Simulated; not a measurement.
**C3H10Si2: one molecule under many settings**

How do the results and run time of C3H10Si2 respond when the settings are drawn wide?

Program: an electronic-structure code, Gaussian basis. Level of theory: the settings change from run to run. These are calculated values, not measurements.

## Step 1: The molecule

An earlier PBE0-D4 in a triple-zeta def2 set relaxation fixed the geometry.

15 atoms, charge 0, spin multiplicity 1.

Atoms are counted from 1 here; the program's logs count them from 0.

Bond lengths: C1–Si2 1.869 Å, C1–H6 1.092 Å, C1–H7 1.092 Å, C1–H8 1.092 Å, Si2–Si3 2.319 Å, Si2–C4 1.857 Å, Si2–C5 1.857 Å, Si3–H9 1.489 Å, Si3–H10 1.489 Å, Si3–H11 1.488 Å, C4–C5 1.538 Å, C4–H12 1.085 Å, C4–H13 1.086 Å, C5–H14 1.085 Å, C5–H15 1.086 Å. Angles: Si2–C1–H6 111.2°, Si2–C1–H7 109.7°, Si2–C1–H8 111.2°, H6–C1–H7 108.2°, H6–C1–H8 108.2°, H7–C1–H8 108.3°, C1–Si2–Si3 118.9°, C1–Si2–C4 118.4°, C1–Si2–C5 118.4°, Si3–Si2–C4 116.7°, Si3–Si2–C5 116.7°, C4–Si2–C5 48.9°, Si2–Si3–H9 111.8°, Si2–Si3–H10 111.9°, Si2–Si3–H11 108.2°, H9–Si3–H10 107.7°, H9–Si3–H11 108.6°, H10–Si3–H11 108.6° and more.

## Step 2: BHLYP/6-31G

Options: a grid of angular degree 23, D3(BJ) with three-body dispersion.

in.yaml reads:

```yaml
crystal:
  periodic: [false, false, false]
  atoms:
    - {symbol: C, position_ang: [-2.024099, 0.028917, 0.328195]}
    - {symbol: Si, position_ang: [-0.177231, -0.022928, 0.046293]}
    - {symbol: Si, position_ang: [1.061828, -1.713915, 1.037202]}
    - {symbol: C, position_ang: [0.710891, 1.573037, -0.290770]}
    - {symbol: C, position_ang: [0.496153, 0.689458, -1.531272]}
    - {symbol: H, position_ang: [-2.258923, 0.131451, 1.389944]}
    - {symbol: H, position_ang: [-2.452867, 0.883033, -0.201050]}
    - {symbol: H, position_ang: [-2.505964, -0.879179, -0.040756]}
    - {symbol: H, position_ang: [0.956285, -1.680900, 2.522368]}
    - {symbol: H, position_ang: [0.622764, -3.062314, 0.582230]}
    - {symbol: H, position_ang: [2.489118, -1.526854, 0.658699]}
    - {symbol: H, position_ang: [1.736385, 1.703718, 0.038470]}
    - {symbol: H, position_ang: [0.142804, 2.498043, -0.257063]}
    - {symbol: H, position_ang: [1.386648, 0.264343, -1.982236]}
    - {symbol: H, position_ang: [-0.205793, 1.063391, -2.270854]}
basis:
  gaussian: {orbitals: 6-31G, final_grid: {core_spheres: 8, valence_spheres: 7, degree: 23}}
hamiltonian: {xc: {name: BHLYP}, dispersion: d3bjatm}
output: {forces: true}
```

Command:

```bash
> dft run in.yaml --threads 4 --pin off --events-out ev --progress --plain --max-ram 10444MiB
```

Log, shortened:

```text
Functional definition: BHLYP
  name "BHLYP"
  cite "Becke, J. Chem. Phys. 98, 1372 (1993) doi:10.1063/1.464304"
  cite "Becke, Phys. Rev. A 38, 3098 (1988) doi:10.1103/PhysRevA.38.3098"
  cite "Lee, Yang & Parr, Phys. Rev. B 37, 785 (1988) doi:10.1103/PhysRevB.37.785"
[...]
981 factors; integrals over basis functions are off by at most 1.9e-4 eV
[...]
mean field -19022.63678701 eV, -699.0690079162 hartree, gradient 2.4e-5 eV, S^2 0.000000; 0 other end points of the search recorded, 0 dependent functions left out
[...]
reference -19022.63694701 eV, -699.0690137963 hartree; 28, 28 occupied and 45, 45 virtual orbitals, 981 factors
Total energy: -19023.14523115 eV, -699.0876928939 hartree
Atom 0 at    -2.024099     0.028917     0.328195 Å, force    -0.703731     0.009148     0.116853 eV/Å
Atom 1 at    -0.177231    -0.022928     0.046293 Å, force    -0.079183    -0.828873     0.602459 eV/Å
Atom 2 at     1.061828    -1.713915     1.037202 Å, force    -0.002036    -0.028892     0.020128 eV/Å
Atom 3 at     0.710891     1.573037    -0.290770 Å, force     0.410628     0.845205    -0.082025 eV/Å
Atom 4 at     0.496153     0.689458    -1.531272 Å, force     0.280575     0.293593    -0.849219 eV/Å
Atom 5 at    -2.258923     0.131451     1.389944 Å, force     0.015625    -0.013358    -0.210708 eV/Å
Atom 6 at    -2.452867     0.883033    -0.201050 Å, force     0.052168    -0.169140     0.110007 eV/Å
Atom 7 at    -2.505964    -0.879179    -0.040756 Å, force     0.066118     0.187100     0.073952 eV/Å
Atom 8 at     0.956285    -1.680900     2.522368 Å, force     0.003711    -0.005010     0.089487 eV/Å
Atom 9 at     0.622764    -3.062314     0.582230 Å, force    -0.015417    -0.085272    -0.023005 eV/Å
Atom 10 at     2.489118    -1.526854     0.658699 Å, force     0.091010    -0.011748    -0.007412 eV/Å
Atom 11 at     1.736385     1.703718     0.038470 Å, force    -0.244345     0.002186    -0.047874 eV/Å
Atom 12 at     0.142804     2.498043    -0.257063 Å, force     0.163159    -0.185454     0.005857 eV/Å
Atom 13 at     1.386648     0.264343    -1.982236 Å, force    -0.223981     0.083738     0.066416 eV/Å
Atom 14 at    -0.205793     1.063391    -2.270854 Å, force     0.185698    -0.093220     0.135086 eV/Å
Dipole moment:    -0.180858     0.043028     0.000627 e Å
```

It took 0.85 s on 4 threads of AMD EPYC 7R13, shared host.

Largest force 1.028 eV/Å, dipole 0.89 D.

## Step 3: wB97/cc-pVTZ

This run has atoms shaken by 0.08 Å, a grid of angular degree 47.

in.yaml reads:

```yaml
crystal:
  periodic: [false, false, false]
  atoms:
    - {symbol: C, position_ang: [-2.140229, 0.111961, 0.281878]}
    - {symbol: Si, position_ang: [-0.187069, -0.162961, 0.045614]}
    - {symbol: Si, position_ang: [1.187503, -1.623699, 1.012448]}
    - {symbol: C, position_ang: [0.654277, 1.586132, -0.325366]}
    - {symbol: C, position_ang: [0.558069, 0.624096, -1.561368]}
    - {symbol: H, position_ang: [-2.272110, 0.211950, 1.424541]}
    - {symbol: H, position_ang: [-2.474125, 0.891798, -0.320141]}
    - {symbol: H, position_ang: [-2.488410, -1.136313, -0.089829]}
    - {symbol: H, position_ang: [0.851474, -1.763734, 2.523705]}
    - {symbol: H, position_ang: [0.591551, -2.994454, 0.529884]}
    - {symbol: H, position_ang: [2.427198, -1.620884, 0.689564]}
    - {symbol: H, position_ang: [1.744255, 1.627671, 0.036916]}
    - {symbol: H, position_ang: [0.150379, 2.460284, -0.323660]}
    - {symbol: H, position_ang: [1.329412, 0.294242, -2.072974]}
    - {symbol: H, position_ang: [-0.204681, 0.947315, -2.201551]}
basis:
  gaussian: {orbitals: cc-pVTZ, final_grid: {core_spheres: 20, valence_spheres: 16, degree: 47}}
hamiltonian: {xc: {name: wB97}}
output: {forces: true}
```

Same command.

Log, shortened:

```text
Functional definition: wB97
  name "wB97"
  cite "Chai & Head-Gordon, J. Chem. Phys. 128, 084106 (2008) doi:10.1063/1.2834918"
  cite "Becke, J. Chem. Phys. 107, 8554 (1997) doi:10.1063/1.475007"
[...]
  # The coefficients of nought are those of the uniform gas.
[...]
      + integral(e_c_pw_opposite_spin*poly(b97_u_opposite, 1, cos1, cos2, cos3, cos4))
1642 factors; their error is unknown
580 factors; integrals over basis functions are off by at most 2.8e-5 eV
[...]
mean field -19026.64470884 eV, -699.2162963269 hartree, gradient 5.8e-5 eV, S^2 0.000000; 0 other end points of the search recorded, 0 dependent functions left out
[...]
reference -19026.64469565 eV, -699.2162958421 hartree; 28, 28 occupied and 270, 270 virtual orbitals, 1642 factors
Total energy: -19026.64469565 eV, -699.2162958421 hartree
[...]
Atom 5 at    -2.272110     0.211950     1.424541 Å, force    -0.279712    -0.047883    -2.036679 eV/Å
Atom 6 at    -2.474125     0.891798    -0.320141 Å, force    -0.870473     1.144998    -1.011563 eV/Å
Atom 7 at    -2.488410    -1.136313    -0.089829 Å, force     0.318739     4.319966     1.188382 eV/Å
Atom 8 at     0.851474    -1.763734     2.523705 Å, force     0.606019     0.349077    -0.879321 eV/Å
Atom 9 at     0.591551    -2.994454     0.529884 Å, force     0.569094     0.882186     0.206165 eV/Å
Atom 10 at     2.427198    -1.620884     0.689564 Å, force     5.594576     0.410838    -1.351530 eV/Å
Atom 11 at     1.744255     1.627671     0.036916 Å, force    -1.787188     0.340986    -0.383929 eV/Å
Atom 12 at     0.150379     2.460284    -0.323660 Å, force    -1.643890     2.767508    -0.083143 eV/Å
Atom 13 at     1.329412     0.294242    -2.072974 Å, force     4.082994    -1.543575    -2.038498 eV/Å
Atom 14 at    -0.204681     0.947315    -2.201551 Å, force    -1.196303     0.345750    -1.118961 eV/Å
Dipole moment:    -0.031488     0.024377     0.011480 e Å
```

Wall time 5.5 s (4 threads of AMD EPYC 7R13, shared host); peak memory 0.73 GiB.

Largest force 7.639 eV/Å, dipole 0.20 D.

## Step 4: rPW86-PBE/def2-TZVPP

Options: D3(BJ) with three-body dispersion, high accuracy.

in.yaml reads:

```yaml
crystal:
  periodic: [false, false, false]
  atoms:
    - {symbol: C, position_ang: [-2.024099, 0.028917, 0.328195]}
    - {symbol: Si, position_ang: [-0.177231, -0.022928, 0.046293]}
    - {symbol: Si, position_ang: [1.061828, -1.713915, 1.037202]}
    - {symbol: C, position_ang: [0.710891, 1.573037, -0.290770]}
    - {symbol: C, position_ang: [0.496153, 0.689458, -1.531272]}
    - {symbol: H, position_ang: [-2.258923, 0.131451, 1.389944]}
    - {symbol: H, position_ang: [-2.452867, 0.883033, -0.201050]}
    - {symbol: H, position_ang: [-2.505964, -0.879179, -0.040756]}
    - {symbol: H, position_ang: [0.956285, -1.680900, 2.522368]}
    - {symbol: H, position_ang: [0.622764, -3.062314, 0.582230]}
    - {symbol: H, position_ang: [2.489118, -1.526854, 0.658699]}
    - {symbol: H, position_ang: [1.736385, 1.703718, 0.038470]}
    - {symbol: H, position_ang: [0.142804, 2.498043, -0.257063]}
    - {symbol: H, position_ang: [1.386648, 0.264343, -1.982236]}
    - {symbol: H, position_ang: [-0.205793, 1.063391, -2.270854]}
basis:
  gaussian: {orbitals: def2-TZVPP}
hamiltonian: {xc: {name: rPW86-PBE}, dispersion: d3bjatm}
accuracy: high
output: {forces: true}
```

The command is unchanged.

Log, shortened:

```text
Functional definition: rPW86-PBE
  name "rPW86-PBE"
  cite "Murray, Lee & Langreth, J. Chem. Theory Comput. 5, 2754 (2009) doi:10.1021/ct900365q"
  cite "Perdew, Burke & Ernzerhof, Phys. Rev. Lett. 77, 3865 (1996) doi:10.1103/PhysRevLett.77.3865"
  parent pbe
[...]
5650 factors; integrals over basis functions are off by at most 2.4e-7 eV
[...]
mean field -19054.67679863 eV, -700.2464566259 hartree, gradient 8.3e-9 eV, S^2 0.000000; 0 other end points of the search recorded, 0 dependent functions left out
[...]
reference -19054.67681657 eV, -700.2464572850 hartree; 28, 28 occupied and 289, 289 virtual orbitals, 5650 factors
Total energy: -19055.03458152 eV, -700.2596049046 hartree
Atom 0 at    -2.024099     0.028917     0.328195 Å, force    -0.153848     0.001662     0.026751 eV/Å
Atom 1 at    -0.177231    -0.022928     0.046293 Å, force    -0.001607    -0.299779     0.212184 eV/Å
[...]
Atom 5 at    -2.258923     0.131451     1.389944 Å, force    -0.041510     0.009487     0.090586 eV/Å
Atom 6 at    -2.452867     0.883033    -0.201050 Å, force    -0.059973     0.075247    -0.043162 eV/Å
Atom 7 at    -2.505964    -0.879179    -0.040756 Å, force    -0.060895    -0.074171    -0.027062 eV/Å
Atom 8 at     0.956285    -1.680900     2.522368 Å, force     0.003875    -0.011680     0.064518 eV/Å
Atom 9 at     0.622764    -3.062314     0.582230 Å, force    -0.008620    -0.064455    -0.009307 eV/Å
Atom 10 at     2.489118    -1.526854     0.658699 Å, force     0.061463    -0.001303    -0.009770 eV/Å
Atom 11 at     1.736385     1.703718     0.038470 Å, force     0.081056     0.029638     0.034598 eV/Å
Atom 12 at     0.142804     2.498043    -0.257063 Å, force    -0.035105     0.087944     0.016716 eV/Å
Atom 13 at     1.386648     0.264343    -1.982236 Å, force     0.065741    -0.035547    -0.056857 eV/Å
Atom 14 at    -0.205793     1.063391    -2.270854 Å, force    -0.051226     0.021141    -0.077098 eV/Å
Dipole moment:    -0.192590     0.068259    -0.015329 e Å
```

Run time: 29 s. Hardware: 4 threads of AMD EPYC 7R13, shared host; peak memory 3.1 GiB.

Largest force 0.373 eV/Å, dipole 0.98 D.

## Step 5: SPW92/6-31G*

Set apart from the defaults: unrestricted orbitals, finite nuclei, a point charge of 0.50 e beside it, relativity set to scalar, high accuracy.

Changes to in.yaml since step 4:

```diff
@@ -19,5 +19,5 @@
 basis:
-  gaussian: {orbitals: def2-TZVPP}
-hamiltonian: {xc: {name: rPW86-PBE}, dispersion: d3bjatm}
+  gaussian: {orbitals: "6-31G*", nuclear_model: gaussian, point_charges: [{charge: 0.50, position_ang: [7.068, 0.034, -0.986]}]}
+magnetization: {spin_polarized: true, initial_magnetization: 0}
+hamiltonian: {xc: {name: SPW92}, pseudopotentials: {relativity: scalar}}
 accuracy: high
-output: {forces: true}
```

Launched as before.

Log:

```text
Functional definition: SPW92
  name "SPW92"
  cite "Dirac, Proc. Camb. Phil. Soc. 26, 376 (1930) doi:10.1017/S0305004100016108"
  cite "Slater, Phys. Rev. 81, 385 (1951) doi:10.1103/PhysRev.81.385"
  cite "Perdew & Wang, Phys. Rev. B 45, 13244 (1992) doi:10.1103/PhysRevB.45.13244"
  exchange = slater_x
  correlation = pw_c
2479 factors; integrals over basis functions are off by at most 5.1e-9 eV
mean field evaluation 1: about -18948.0227 eV, gradient 5.6e1 eV
mean field evaluation 2: about -18904.0447 eV, gradient 9.8e1 eV
mean field evaluation 4: about -18962.8954 eV, gradient 1.1e1 eV
mean field evaluation 8: about -18963.4654 eV, gradient 1.0e-1 eV
mean field evaluation 16: about -18963.4655 eV, gradient 1.7e-5 eV
mean field -18963.46550355 eV, -696.8945033569 hartree, gradient 1.6e-8 eV, S^2 0.000000; 0 other end points of the search recorded, 0 dependent functions left out
reference -18963.46550735 eV, -696.8945034967 hartree; 28, 28 occupied and 75, 75 virtual orbitals, 2479 factors
Total energy: -18963.46550735 eV, -696.8945034967 hartree
Relativity: scalar
```

It took 2.1 s on 4 threads of AMD EPYC 7R13, shared host.

⟨S²⟩ 0.000.

(Part 1 of 2 ends here.)
